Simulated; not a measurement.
**GeN2 (triplet): wB97M-V, B2PLYP, RPA-PBE over vertical spin and charge gaps and displaced geometries, cc-pVDZ**

Aim: run GeN2 (triplet) with these functionals over vertical spin and charge gaps and displaced geometries, and hold them against the top wave-function level at the same points.

Method: cc-pVDZ, all electrons in the functionals, frozen cores in the correlation of double hybrids and RPA; program: unnamed code, Gaussian basis.

The runs, in order: wB97M-V, B2PLYP, RPA-PBE, at charge 0, triplet; charge 0, singlet; charge 0, quintet; charge 1, doublet; charge 1, quartet; displaced geometry v1; displaced geometry v2.

22 further runs of the same task are left out: 6 that didn't finish, 16 set aside as unsound or not needed.

## (1) The system

The geometry is a PBE0/def2-TZVP stationary point (not a proven minimum). No spin-orbit coupling is included. The filled d shell of Ge may be among the frozen orbitals whatever the setting's name suggests; the logs give the count.

3 atoms, charge 0, spin multiplicity 3.

Atoms are counted from 1 here; the program's logs count them from 0.

Bond lengths: N1–Ge2 1.716 Å, Ge2–N3 1.716 Å. Angles: N1–Ge2–N3 180.0°.

No dispersion term is added; wB97M-V holds VV10 nonlocal correlation.

The geometry shown and the zero of energy belong to the point charge 0, triplet. The yardstick, UCCSD(T), and other wave-function levels (R restricted, U unrestricted, valence and pair active spaces) come from earlier runs.

## (2) wB97M-V, charge 0, triplet

in.yaml

```yaml
crystal:
  periodic: [false, false, false]
  atoms:
    - {symbol: N, position_ang: [0.000000, 0.000000, 1.715500]}
    - {symbol: Ge, position_ang: [0.000000, 0.000000, 0.000000]}
    - {symbol: N, position_ang: [0.000000, 0.000000, -1.715500]}
basis:
  gaussian: {orbitals: cc-pVDZ}
magnetization: {spin_polarized: true, initial_magnetization: 2}
hamiltonian: {xc: {name: wB97M-V}}
output: {orbitals: {seedname: orbitals}}
```

Command:

```
dft run in.yaml --threads 1 --pin off --events-out ev --progress --plain --max-ram 2393MiB
```

Standard output, cut to the lines that bear on the results:

```text
Functional definition: wB97M-V
  name "wB97M-V"
  cite "Mardirossian & Head-Gordon, J. Chem. Phys. 144, 214110 (2016) doi:10.1063/1.4952647"
  cite "Becke, J. Chem. Phys. 107, 8554 (1997) doi:10.1063/1.475007"
  cite "Vydrov & Van Voorhis, J. Chem. Phys. 133, 244103 (2010) doi:10.1063/1.3521275"
  # Of w^i u^j: cxij and so on, Table III.
[...]
  gx(w, u) = 1 - cx + cx01*u + cx10*w
  gss(w, u) = css00 + css04*u^4 + css10*w + css20*w^2 + css43*w^4*u^3
  gos(w, u) = cos00 + cos10*w + (cos20 + cos21*u)*w^2 + (cos60 + cos61*u)*w^6
[...]
      + integral(e_c_pw_mod_opposite_spin*gos(b97_w_opposite, b97_u_opposite)) + vv10(b, c)
601 factors; integrals over basis functions are off by at most 4.6e-4 eV
140 factors; integrals over basis functions are off by at most 6.6e-6 eV
[...]
mean field -59486.95994938 eV, -2186.1054564299 hartree, gradient 4.5e-6 eV, S^2 2.293410; 2 other end points of the search recorded, 0 dependent functions left out
reference -59486.95997721 eV, -2186.1054574527 hartree; 24, 22 occupied and 31, 33 virtual orbitals, 601 factors
Total energy: -59486.95997721 eV, -2186.1054574527 hartree
```

It took 16 s on 1 thread of Arm Neoverse V1, shared host.

From the report: ⟨S²⟩ of the determinant 2.293 (pure triplet: 2.00).

## (3) wB97M-V, charge 0, singlet

in.yaml: that of step 2 with these lines changed.

```diff
@@ -8,4 +8,4 @@
   gaussian: {orbitals: cc-pVDZ}
-magnetization: {spin_polarized: true, initial_magnetization: 2}
+magnetization: {spin_polarized: true, initial_magnetization: 0}
 hamiltonian: {xc: {name: wB97M-V}}
-output: {orbitals: {seedname: orbitals}}
+output: {forces: true, orbitals: {seedname: orbitals}}
```

Launched as before.

Standard output, cut to the lines that bear on the results:

```text
Functional definition: wB97M-V
  name "wB97M-V"
  cite "Mardirossian & Head-Gordon, J. Chem. Phys. 144, 214110 (2016) doi:10.1063/1.4952647"
  cite "Becke, J. Chem. Phys. 107, 8554 (1997) doi:10.1063/1.475007"
  cite "Vydrov & Van Voorhis, J. Chem. Phys. 133, 244103 (2010) doi:10.1063/1.3521275"
  # Of w^i u^j: cxij and so on, Table III.
[...]
  gx(w, u) = 1 - cx + cx01*u + cx10*w
  gss(w, u) = css00 + css04*u^4 + css10*w + css20*w^2 + css43*w^4*u^3
  gos(w, u) = cos00 + cos10*w + (cos20 + cos21*u)*w^2 + (cos60 + cos61*u)*w^6
[...]
      + integral(e_c_pw_mod_opposite_spin*gos(b97_w_opposite, b97_u_opposite)) + vv10(b, c)
601 factors; integrals over basis functions are off by at most 4.6e-4 eV
140 factors; integrals over basis functions are off by at most 6.6e-6 eV
[...]
mean field -59486.50878031 eV, -2186.0888762725 hartree, gradient 2.4e-5 eV, S^2 1.016318; 8 other end points of the search recorded, 0 dependent functions left out
[...]
reference -59486.50880899 eV, -2186.0888773264 hartree; 23, 23 occupied and 32, 32 virtual orbitals, 601 factors
Total energy: -59486.50880899 eV, -2186.0888773264 hartree
Atom 0 at     0.000000     0.000000     1.715500 Å, force     0.000000     0.000000     0.216101 eV/Å
Atom 1 at     0.000000     0.000000     0.000000 Å, force    -0.000000    -0.000000     0.000001 eV/Å
Atom 2 at     0.000000     0.000000    -1.715500 Å, force     0.000000     0.000000    -0.216102 eV/Å
Dipole moment:     0.000000     0.000000     0.000000 e Å
```

Wall time 34 s (1 thread of Arm Neoverse V1, shared host).

From the report: ⟨S²⟩ of the determinant 1.016 (pure singlet: 0.00). The determinant is far from a pure spin state, so its energy mixes those of several spin states (harmless only where they are near-degenerate, as at dissociation).

From charge 0, triplet: +10.4 kcal/mol.

## (4) wB97M-V, charge 0, quintet

in.yaml: that of step 3 with these lines changed.

```diff
@@ -8,4 +8,4 @@
   gaussian: {orbitals: cc-pVDZ}
-magnetization: {spin_polarized: true, initial_magnetization: 0}
+magnetization: {spin_polarized: true, initial_magnetization: 4}
 hamiltonian: {xc: {name: wB97M-V}}
-output: {forces: true, orbitals: {seedname: orbitals}}
+output: {orbitals: {seedname: orbitals}}
```

Same command.

Standard output, cut to the lines that bear on the results:

```text
Functional definition: wB97M-V
  name "wB97M-V"
  cite "Mardirossian & Head-Gordon, J. Chem. Phys. 144, 214110 (2016) doi:10.1063/1.4952647"
  cite "Becke, J. Chem. Phys. 107, 8554 (1997) doi:10.1063/1.475007"
  cite "Vydrov & Van Voorhis, J. Chem. Phys. 133, 244103 (2010) doi:10.1063/1.3521275"
  # Of w^i u^j: cxij and so on, Table III.
[...]
  gx(w, u) = 1 - cx + cx01*u + cx10*w
  gss(w, u) = css00 + css04*u^4 + css10*w + css20*w^2 + css43*w^4*u^3
  gos(w, u) = cos00 + cos10*w + (cos20 + cos21*u)*w^2 + (cos60 + cos61*u)*w^6
[...]
      + integral(e_c_pw_mod_opposite_spin*gos(b97_w_opposite, b97_u_opposite)) + vv10(b, c)
601 factors; integrals over basis functions are off by at most 4.6e-4 eV
140 factors; integrals over basis functions are off by at most 6.6e-6 eV
[...]
mean field -59483.74473757 eV, -2185.9872995754 hartree, gradient 1.7e-5 eV, S^2 6.132663; 3 other end points of the search recorded, 0 dependent functions left out
reference -59483.74476536 eV, -2185.9873005967 hartree; 25, 21 occupied and 30, 34 virtual orbitals, 601 factors
Total energy: -59483.74476536 eV, -2185.9873005967 hartree
```

It took 13 s on 1 thread of Arm Neoverse V1, shared host.

From the report: ⟨S²⟩ of the determinant 6.133 (pure quintet: 6.00).

From charge 0, triplet: +74.1 kcal/mol.

## (5) wB97M-V, charge 1, doublet

in.yaml: that of step 4 with these lines changed.

```diff
@@ -8,3 +8,4 @@
   gaussian: {orbitals: cc-pVDZ}
-magnetization: {spin_polarized: true, initial_magnetization: 4}
+total_charge: 1
+magnetization: {spin_polarized: true, initial_magnetization: 1}
 hamiltonian: {xc: {name: wB97M-V}}
```

Launched as before.

Standard output, cut to the lines that bear on the results:

```text
Functional definition: wB97M-V
  name "wB97M-V"
  cite "Mardirossian & Head-Gordon, J. Chem. Phys. 144, 214110 (2016) doi:10.1063/1.4952647"
  cite "Becke, J. Chem. Phys. 107, 8554 (1997) doi:10.1063/1.475007"
  cite "Vydrov & Van Voorhis, J. Chem. Phys. 133, 244103 (2010) doi:10.1063/1.3521275"
  # Of w^i u^j: cxij and so on, Table III.
[...]
  gx(w, u) = 1 - cx + cx01*u + cx10*w
  gss(w, u) = css00 + css04*u^4 + css10*w + css20*w^2 + css43*w^4*u^3
  gos(w, u) = cos00 + cos10*w + (cos20 + cos21*u)*w^2 + (cos60 + cos61*u)*w^6
[...]
      + integral(e_c_pw_mod_opposite_spin*gos(b97_w_opposite, b97_u_opposite)) + vv10(b, c)
601 factors; integrals over basis functions are off by at most 4.6e-4 eV
140 factors; integrals over basis functions are off by at most 6.6e-6 eV
[...]
mean field -59476.48491017 eV, -2185.7205058393 hartree, gradient 2.0e-5 eV, S^2 1.716310; 10 other end points of the search recorded, 0 dependent functions left out
reference -59476.48493879 eV, -2185.7205068913 hartree; 23, 22 occupied and 32, 33 virtual orbitals, 601 factors
Total energy: -59476.48493879 eV, -2185.7205068913 hartree
```

Run time: 45 s. Hardware: 1 thread of Arm Neoverse V1, shared host.

From the report: ⟨S²⟩ of the determinant 1.716 (pure doublet: 0.75). The determinant is far from a pure spin state, so its energy mixes those of several spin states (harmless only where they are near-degenerate, as at dissociation).

From charge 0, triplet: +241.6 kcal/mol.

## (6) wB97M-V, charge 1, quartet

in.yaml: that of step 5 with these lines changed.

```diff
@@ -9,3 +9,3 @@
 total_charge: 1
-magnetization: {spin_polarized: true, initial_magnetization: 1}
+magnetization: {spin_polarized: true, initial_magnetization: 3}
 hamiltonian: {xc: {name: wB97M-V}}
```

Same command.

Standard output, cut to the lines that bear on the results:

```text
Functional definition: wB97M-V
  name "wB97M-V"
  cite "Mardirossian & Head-Gordon, J. Chem. Phys. 144, 214110 (2016) doi:10.1063/1.4952647"
  cite "Becke, J. Chem. Phys. 107, 8554 (1997) doi:10.1063/1.475007"
  cite "Vydrov & Van Voorhis, J. Chem. Phys. 133, 244103 (2010) doi:10.1063/1.3521275"
  # Of w^i u^j: cxij and so on, Table III.
[...]
  gx(w, u) = 1 - cx + cx01*u + cx10*w
  gss(w, u) = css00 + css04*u^4 + css10*w + css20*w^2 + css43*w^4*u^3
  gos(w, u) = cos00 + cos10*w + (cos20 + cos21*u)*w^2 + (cos60 + cos61*u)*w^6
[...]
      + integral(e_c_pw_mod_opposite_spin*gos(b97_w_opposite, b97_u_opposite)) + vv10(b, c)
601 factors; integrals over basis functions are off by at most 4.6e-4 eV
140 factors; integrals over basis functions are off by at most 6.6e-6 eV
[...]
mean field -59476.64923825 eV, -2185.7265447848 hartree, gradient 1.8e-5 eV, S^2 3.901633; 3 other end points of the search recorded, 0 dependent functions left out
reference -59476.64926654 eV, -2185.7265458245 hartree; 24, 21 occupied and 31, 34 virtual orbitals, 601 factors
Total energy: -59476.64926654 eV, -2185.7265458245 hartree
```

Run time: 12 s. Hardware: 1 thread of Arm Neoverse V1, shared host.

From the report: ⟨S²⟩ of the determinant 3.902 (pure quartet: 3.75).

From charge 0, triplet: +237.8 kcal/mol.

## (7) wB97M-V, displaced geometry v1

in.yaml

```yaml
crystal:
  periodic: [false, false, false]
  atoms:
    - {symbol: N, position_ang: [-0.015433, -0.009008, 1.737140]}
    - {symbol: Ge, position_ang: [-0.016266, -0.025151, 0.010487]}
    - {symbol: N, position_ang: [0.031698, 0.034159, -1.747627]}
basis:
  gaussian: {orbitals: cc-pVDZ}
magnetization: {spin_polarized: true, initial_magnetization: 2}
hamiltonian: {xc: {name: wB97M-V}}
output: {orbitals: {seedname: orbitals}}
```

The command is unchanged.

Standard output, cut to the lines that bear on the results:

```text
Functional definition: wB97M-V
  name "wB97M-V"
  cite "Mardirossian & Head-Gordon, J. Chem. Phys. 144, 214110 (2016) doi:10.1063/1.4952647"
  cite "Becke, J. Chem. Phys. 107, 8554 (1997) doi:10.1063/1.475007"
  cite "Vydrov & Van Voorhis, J. Chem. Phys. 133, 244103 (2010) doi:10.1063/1.3521275"
  # Of w^i u^j: cxij and so on, Table III.
[...]
  gx(w, u) = 1 - cx + cx01*u + cx10*w
  gss(w, u) = css00 + css04*u^4 + css10*w + css20*w^2 + css43*w^4*u^3
  gos(w, u) = cos00 + cos10*w + (cos20 + cos21*u)*w^2 + (cos60 + cos61*u)*w^6
[...]
      + integral(e_c_pw_mod_opposite_spin*gos(b97_w_opposite, b97_u_opposite)) + vv10(b, c)
601 factors; integrals over basis functions are off by at most 4.6e-4 eV
140 factors; integrals over basis functions are off by at most 6.9e-6 eV
[...]
mean field -59486.93675799 eV, -2186.1046041623 hartree, gradient 3.1e-6 eV, S^2 2.324531; 5 other end points of the search recorded, 0 dependent functions left out
reference -59486.93678577 eV, -2186.1046051832 hartree; 24, 22 occupied and 31, 33 virtual orbitals, 601 factors
Total energy: -59486.93678577 eV, -2186.1046051832 hartree
```

Run time: 22 s. Hardware: 1 thread of Arm Neoverse V1, shared host.

From the report: ⟨S²⟩ of the determinant 2.325 (pure triplet: 2.00).

From charge 0, triplet: +0.5 kcal/mol.

## (8) wB97M-V, displaced geometry v2

in.yaml

```yaml
crystal:
  periodic: [false, false, false]
  atoms:
    - {symbol: N, position_ang: [0.084376, 0.005225, 1.710498]}
    - {symbol: Ge, position_ang: [-0.080498, 0.013599, 0.006591]}
    - {symbol: N, position_ang: [-0.003878, -0.018825, -1.717089]}
basis:
  gaussian: {orbitals: cc-pVDZ}
magnetization: {spin_polarized: true, initial_magnetization: 2}
hamiltonian: {xc: {name: wB97M-V}}
output: {orbitals: {seedname: orbitals}}
```

Launched as before.

Standard output, cut to the lines that bear on the results:

```text
Functional definition: wB97M-V
  name "wB97M-V"
  cite "Mardirossian & Head-Gordon, J. Chem. Phys. 144, 214110 (2016) doi:10.1063/1.4952647"
  cite "Becke, J. Chem. Phys. 107, 8554 (1997) doi:10.1063/1.475007"
  cite "Vydrov & Van Voorhis, J. Chem. Phys. 133, 244103 (2010) doi:10.1063/1.3521275"
  # Of w^i u^j: cxij and so on, Table III.
[...]
  gx(w, u) = 1 - cx + cx01*u + cx10*w
  gss(w, u) = css00 + css04*u^4 + css10*w + css20*w^2 + css43*w^4*u^3
  gos(w, u) = cos00 + cos10*w + (cos20 + cos21*u)*w^2 + (cos60 + cos61*u)*w^6
[...]
      + integral(e_c_pw_mod_opposite_spin*gos(b97_w_opposite, b97_u_opposite)) + vv10(b, c)
601 factors; integrals over basis functions are off by at most 4.7e-4 eV
140 factors; integrals over basis functions are off by at most 6.4e-6 eV
[...]
mean field -59486.95307639 eV, -2186.1052038524 hartree, gradient 9.9e-6 eV, S^2 2.303035; 4 other end points of the search recorded, 0 dependent functions left out
reference -59486.95310442 eV, -2186.1052048825 hartree; 24, 22 occupied and 31, 33 virtual orbitals, 601 factors
Total energy: -59486.95310442 eV, -2186.1052048825 hartree
```

Run time: 26 s. Hardware: 1 thread of Arm Neoverse V1, shared host.

From the report: ⟨S²⟩ of the determinant 2.303 (pure triplet: 2.00).

From charge 0, triplet: +0.2 kcal/mol.

## (9) B2PLYP, charge 0, triplet

in.yaml

```yaml
crystal:
  periodic: [false, false, false]
  atoms:
    - {symbol: N, position_ang: [0.000000, 0.000000, 1.715500]}
    - {symbol: Ge, position_ang: [0.000000, 0.000000, 0.000000]}
    - {symbol: N, position_ang: [0.000000, 0.000000, -1.715500]}
basis:
  gaussian: {orbitals: cc-pVDZ}
magnetization: {spin_polarized: true, initial_magnetization: 2}
hamiltonian: {xc: {name: B2PLYP}}
correlation: {electrons: outside_noble_gas}
```

Launched as before.

Standard output, cut to the lines that bear on the results:

```text
Functional definition: B2PLYP
  name "B2PLYP"
  cite "Grimme, J. Chem. Phys. 124, 034108 (2006) doi:10.1063/1.2148954"
  cite "Becke, Phys. Rev. A 38, 3098 (1988) doi:10.1103/PhysRevA.38.3098"
  cite "Lee, Yang & Parr, Phys. Rev. B 37, 785 (1988) doi:10.1103/PhysRevB.37.785"
[...]
601 factors; integrals over basis functions are off by at most 4.6e-4 eV
[...]
mean field -59473.80361482 eV, -2185.6219700527 hartree, gradient 2.6e-6 eV, S^2 2.524733; 8 other end points of the search recorded, 0 dependent functions left out
16 core orbitals not correlated: weight in the atoms' cores, before any rotation towards them, 0.984 or more for the frozen orbitals, at most 0.014 for the correlated occupied ones
reference -59473.80372838 eV, -2185.6219742260 hartree; 8, 6 occupied and 31, 33 virtual orbitals, 601 factors
second order -12.60910253 eV of doubles, -0.00000000 eV of singles
Total energy: -59477.20818607 eV, -2185.7470857383 hartree
```

Run time: 7.5 s. Hardware: 1 thread of Arm Neoverse V1, shared host.

From the report: ⟨S²⟩ of the determinant 2.525 (pure triplet: 2.00). The determinant is far from a pure spin state, so its energy mixes those of several spin states (harmless only where they are near-degenerate, as at dissociation).

## (10) B2PLYP, charge 0, singlet

in.yaml: that of step 9 with these lines changed.

```diff
@@ -8,3 +8,3 @@
   gaussian: {orbitals: cc-pVDZ}
-magnetization: {spin_polarized: true, initial_magnetization: 2}
+magnetization: {spin_polarized: true, initial_magnetization: 0}
 hamiltonian: {xc: {name: B2PLYP}}
```

The command is unchanged.

Standard output, cut to the lines that bear on the results:

```text
Functional definition: B2PLYP
  name "B2PLYP"
  cite "Grimme, J. Chem. Phys. 124, 034108 (2006) doi:10.1063/1.2148954"
  cite "Becke, Phys. Rev. A 38, 3098 (1988) doi:10.1103/PhysRevA.38.3098"
  cite "Lee, Yang & Parr, Phys. Rev. B 37, 785 (1988) doi:10.1103/PhysRevB.37.785"
[...]
601 factors; integrals over basis functions are off by at most 4.6e-4 eV
[...]
mean field -59473.15899632 eV, -2185.5982807598 hartree, gradient 4.2e-6 eV, S^2 1.039733; 12 other end points of the search recorded, 0 dependent functions left out
16 core orbitals not correlated: weight in the atoms' cores, before any rotation towards them, 0.989 or more for the frozen orbitals, at most 0.006 for the correlated occupied ones
reference -59473.15910260 eV, -2185.5982846656 hartree; 7, 7 occupied and 32, 32 virtual orbitals, 601 factors
second order -13.54806575 eV of doubles, -0.00000000 eV of singles
Total energy: -59476.81708036 eV, -2185.7327128686 hartree
```

Run time: 14 s. Hardware: 1 thread of Arm Neoverse V1, shared host.

From the report: ⟨S²⟩ of the determinant 1.040 (pure singlet: 0.00). The determinant is far from a pure spin state, so its energy mixes those of several spin states (harmless only where they are near-degenerate, as at dissociation).

From charge 0, triplet: +9.0 kcal/mol.

## (11) B2PLYP, charge 0, quintet

in.yaml: that of step 10 with these lines changed.

```diff
@@ -8,3 +8,3 @@
   gaussian: {orbitals: cc-pVDZ}
-magnetization: {spin_polarized: true, initial_magnetization: 0}
+magnetization: {spin_polarized: true, initial_magnetization: 4}
 hamiltonian: {xc: {name: B2PLYP}}
```

Launched as before.

Standard output, cut to the lines that bear on the results:

```text
Functional definition: B2PLYP
  name "B2PLYP"
  cite "Grimme, J. Chem. Phys. 124, 034108 (2006) doi:10.1063/1.2148954"
  cite "Becke, Phys. Rev. A 38, 3098 (1988) doi:10.1103/PhysRevA.38.3098"
  cite "Lee, Yang & Parr, Phys. Rev. B 37, 785 (1988) doi:10.1103/PhysRevB.37.785"
[...]
601 factors; integrals over basis functions are off by at most 4.6e-4 eV
[...]
mean field -59470.82986688 eV, -2185.5126868316 hartree, gradient 1.2e-6 eV, S^2 6.224513; 6 other end points of the search recorded, 0 dependent functions left out
16 core orbitals not correlated: weight in the atoms' cores, before any rotation towards them, 0.984 or more for the frozen orbitals, at most 0.015 for the correlated occupied ones
reference -59470.82998220 eV, -2185.5126910693 hartree; 9, 5 occupied and 30, 34 virtual orbitals, 601 factors
second order -10.47264660 eV of doubles, -0.00000000 eV of singles
Total energy: -59473.65759678 eV, -2185.6166039885 hartree
```

Run time: 7.5 s. Hardware: 1 thread of Arm Neoverse V1, shared host.

From the report: ⟨S²⟩ of the determinant 6.225 (pure quintet: 6.00).

From charge 0, triplet: +81.9 kcal/mol.

## (12) B2PLYP, charge 1, doublet

in.yaml: that of step 11 with these lines changed.

```diff
@@ -8,3 +8,4 @@
   gaussian: {orbitals: cc-pVDZ}
-magnetization: {spin_polarized: true, initial_magnetization: 4}
+total_charge: 1
+magnetization: {spin_polarized: true, initial_magnetization: 1}
 hamiltonian: {xc: {name: B2PLYP}}
```

Launched as before.

Standard output, cut to the lines that bear on the results:

```text
Functional definition: B2PLYP
  name "B2PLYP"
  cite "Grimme, J. Chem. Phys. 124, 034108 (2006) doi:10.1063/1.2148954"
  cite "Becke, Phys. Rev. A 38, 3098 (1988) doi:10.1103/PhysRevA.38.3098"
  cite "Lee, Yang & Parr, Phys. Rev. B 37, 785 (1988) doi:10.1103/PhysRevB.37.785"
[...]
601 factors; integrals over basis functions are off by at most 4.6e-4 eV
[...]
mean field -59463.64721115 eV, -2185.2487291021 hartree, gradient 3.2e-6 eV, S^2 1.889093; 12 other end points of the search recorded, 0 dependent functions left out
16 core orbitals not correlated: weight in the atoms' cores, before any rotation towards them, 0.989 or more for the frozen orbitals, at most 0.008 for the correlated occupied ones
reference -59463.64731581 eV, -2185.2487329481 hartree; 7, 6 occupied and 32, 33 virtual orbitals, 601 factors
second order -11.11169774 eV of doubles, -0.00000000 eV of singles
Total energy: -59466.64747420 eV, -2185.3589867353 hartree
```

Run time: 15 s. Hardware: 1 thread of Arm Neoverse V1, shared host.

From the report: ⟨S²⟩ of the determinant 1.889 (pure doublet: 0.75). The determinant is far from a pure spin state, so its energy mixes those of several spin states (harmless only where they are near-degenerate, as at dissociation).

From charge 0, triplet: +243.5 kcal/mol.

## (13) B2PLYP, charge 1, quartet

in.yaml: that of step 12 with these lines changed.

```diff
@@ -9,3 +9,3 @@
 total_charge: 1
-magnetization: {spin_polarized: true, initial_magnetization: 1}
+magnetization: {spin_polarized: true, initial_magnetization: 3}
 hamiltonian: {xc: {name: B2PLYP}}
```

Launched as before.

Standard output, cut to the lines that bear on the results:

```text
Functional definition: B2PLYP
  name "B2PLYP"
  cite "Grimme, J. Chem. Phys. 124, 034108 (2006) doi:10.1063/1.2148954"
  cite "Becke, Phys. Rev. A 38, 3098 (1988) doi:10.1103/PhysRevA.38.3098"
  cite "Lee, Yang & Parr, Phys. Rev. B 37, 785 (1988) doi:10.1103/PhysRevB.37.785"
[...]
601 factors; integrals over basis functions are off by at most 4.6e-4 eV
[...]
mean field -59463.93753763 eV, -2185.2593984032 hartree, gradient 1.1e-6 eV, S^2 4.009536; 4 other end points of the search recorded, 0 dependent functions left out
16 core orbitals not correlated: weight in the atoms' cores, before any rotation towards them, 0.988 or more for the frozen orbitals, at most 0.013 for the correlated occupied ones
reference -59463.93764062 eV, -2185.2594021880 hartree; 8, 5 occupied and 31, 34 virtual orbitals, 601 factors
second order -10.35461827 eV of doubles, -0.00000000 eV of singles
Total energy: -59466.73338755 eV, -2185.3621439928 hartree
```

It took 4.4 s on 1 thread of Arm Neoverse V1, shared host.

From the report: ⟨S²⟩ of the determinant 4.010 (pure quartet: 3.75).

From charge 0, triplet: +241.6 kcal/mol.

(Continued in part 2 of 2.)
